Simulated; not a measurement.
**K3Cd (Pm-3m): convergence test of the plane-wave cutoff from a Python script**

How high a cutoff does K3Cd (Pm-3m) need? A script is to give a convergence test of the plane-wave cutoff; the system is K3Cd (Pm-3m).

Program: an electronic-structure code, driven from Python. Level of theory: DFT LDA, plane waves, PAW. These are calculated values, not measurements.

## 1. The system

The structure is cubic, space group Pm-3m (No. 221). The conventional cell has a = 5.953 Å, b = 5.953 Å, c = 5.953 Å, α = 90.00°, β = 90.00°, γ = 90.00°. K (site symmetry 4/mmm) is surrounded by 8 K at 4.21 Å and 4 Cd at 4.21 Å. Cd (site symmetry m-3m) has 12 K at 4.21 Å as nearest neighbours.

The script holds or builds the structure itself.

## 2. The code

ecut.py

```python
"""Cutoff test for K3Cd."""

from dataclasses import dataclass
import warnings

import dft as az
from ase import Atoms


@dataclass
class Settings:
    kmesh: tuple[int, ...] = (5, 5, 5)
    sigma: float = 0.1


cfg = Settings()

warnings.simplefilter("ignore", az.DeckWarning)

atoms = Atoms(
    ["K", "K", "K", "Cd"],
    scaled_positions=[
        (0.0, 0.5, 0.5),
        (0.5, 0.0, 0.5),
        (0.5, 0.5, 0.0),
        (0.0, 0.0, 0.0),
    ],
    cell=[
        (5.9529, 0.0, 0.0),
        (0.0, 5.9529, 0.0),
        (0.0, 0.0, 5.9529),
    ],
    pbc=True,
)
system = az.Crystal.from_ase(atoms)

base = (
    system.calculation()
    .functional(az.Functional.LDA)
    .kpoints(mesh=cfg.kmesh, center="gamma")
    .occupations(az.OccupationsMethod.COLD, width=cfg.sigma)
    .stress()
)

rows = []
for value in [250, 350, 450, 550, 650, 750]:
    rep = base.basis(value).run().report
    rows.append((value, rep["free_energy_ev"] / len(rep["lattice"]["sites"]), rep["n_iterations"], sum(rep["stress_gpa"][i][i] for i in range(3)) / 3, rep["n_pw"]))

print(" cutoff (eV)   F/atom (eV)    iterations       P (GPa)   plane waves")
for row in rows:
    print(f"{str(row[0]):>12s}  {row[1]:12.5f}  {row[2]:12d}  {row[3]:12.3f}  {row[4]:12d}")

# the last row is the reference
for row in rows[:-1]:
    shift = 1000 * (row[1] - rows[-1][1])
    print(f"{row[0]}: {shift:+.2f} meV/atom" + ("  (within 1 meV)" if abs(shift) < 1 else ""))
```

## 3. The run

Command:

```console
> python ecut.py
```

The log of the run:

```text
 cutoff (eV)   F/atom (eV)    iterations       P (GPa)   plane waves
         250   -3151.02430             7        -0.930          1863
         350   -3151.55021             7        -0.938          3119
         450   -3151.55272             7        -0.937          4625
         550   -3151.55287             7        -0.937          6187
         650   -3151.55303             7        -0.938          8025
         750   -3151.55309             7        -0.938          9795
250: +528.79 meV/atom
350: +2.88 meV/atom
450: +0.37 meV/atom  (within 1 meV)
550: +0.22 meV/atom  (within 1 meV)
650: +0.06 meV/atom  (within 1 meV)
```

Wall time 20 s (1 thread of Arm Neoverse V2, shared host); peak memory 0.58 GiB.

Lines on the test bed's own set-up are left out of the output.

## 4. Run by run

One row for each of the 6 runs:

| run | cutoff (eV) | energy from run 6 (meV/atom) | pressure (GPa) | SCF cycles | CPU time (s) |
| --- | --- | --- | --- | --- | --- |
| 1 | 250 | 528.79 | -0.93 | 7 | 1.4 |
| 2 | 350 | 2.88 | -0.94 | 7 | 2 |
| 3 | 450 | 0.37 | -0.94 | 7 | 2.7 |
| 4 | 550 | 0.22 | -0.94 | 7 | 3.3 |
| 5 | 650 | 0.06 | -0.94 | 7 | 4.3 |
| 6 | 750 | 0.00 | -0.94 | 7 | 5.4 |

Energies are free energies F = E - TS of the smeared occupations. 

## 5. Summary of results

```
                              quantity           value
                         runs compared               6
       last run but one, from the last  +0.06 meV/atom
within 5 meV/atom of the last run from             350
```

In words: Runs 1, 2: each has a cutoff under the recommended one, so what rests on them isn't a property of the system. From 450 eV on it stays within 1 meV an atom of the value at 750 eV; the first row (250 eV) is off by 528.8 meV and the last but one by 0.06 meV. The energy falls steadily, as expected when plane waves are added. The pressure moves from -0.93 to -0.94 GPa (the program's stress holds a Pulay correction, so it settles early). What to keep in mind:
- The mesh is modest for a metal, so energies can be off by several to tens of meV an atom and pressures by half a GPa or more; differences at equal mesh fare better.
- Pressure is positive in compression.
- This cell is a computed structure, which may not be the phase found in nature.
- Shifts are counted from the last row, which is itself no proven limit.
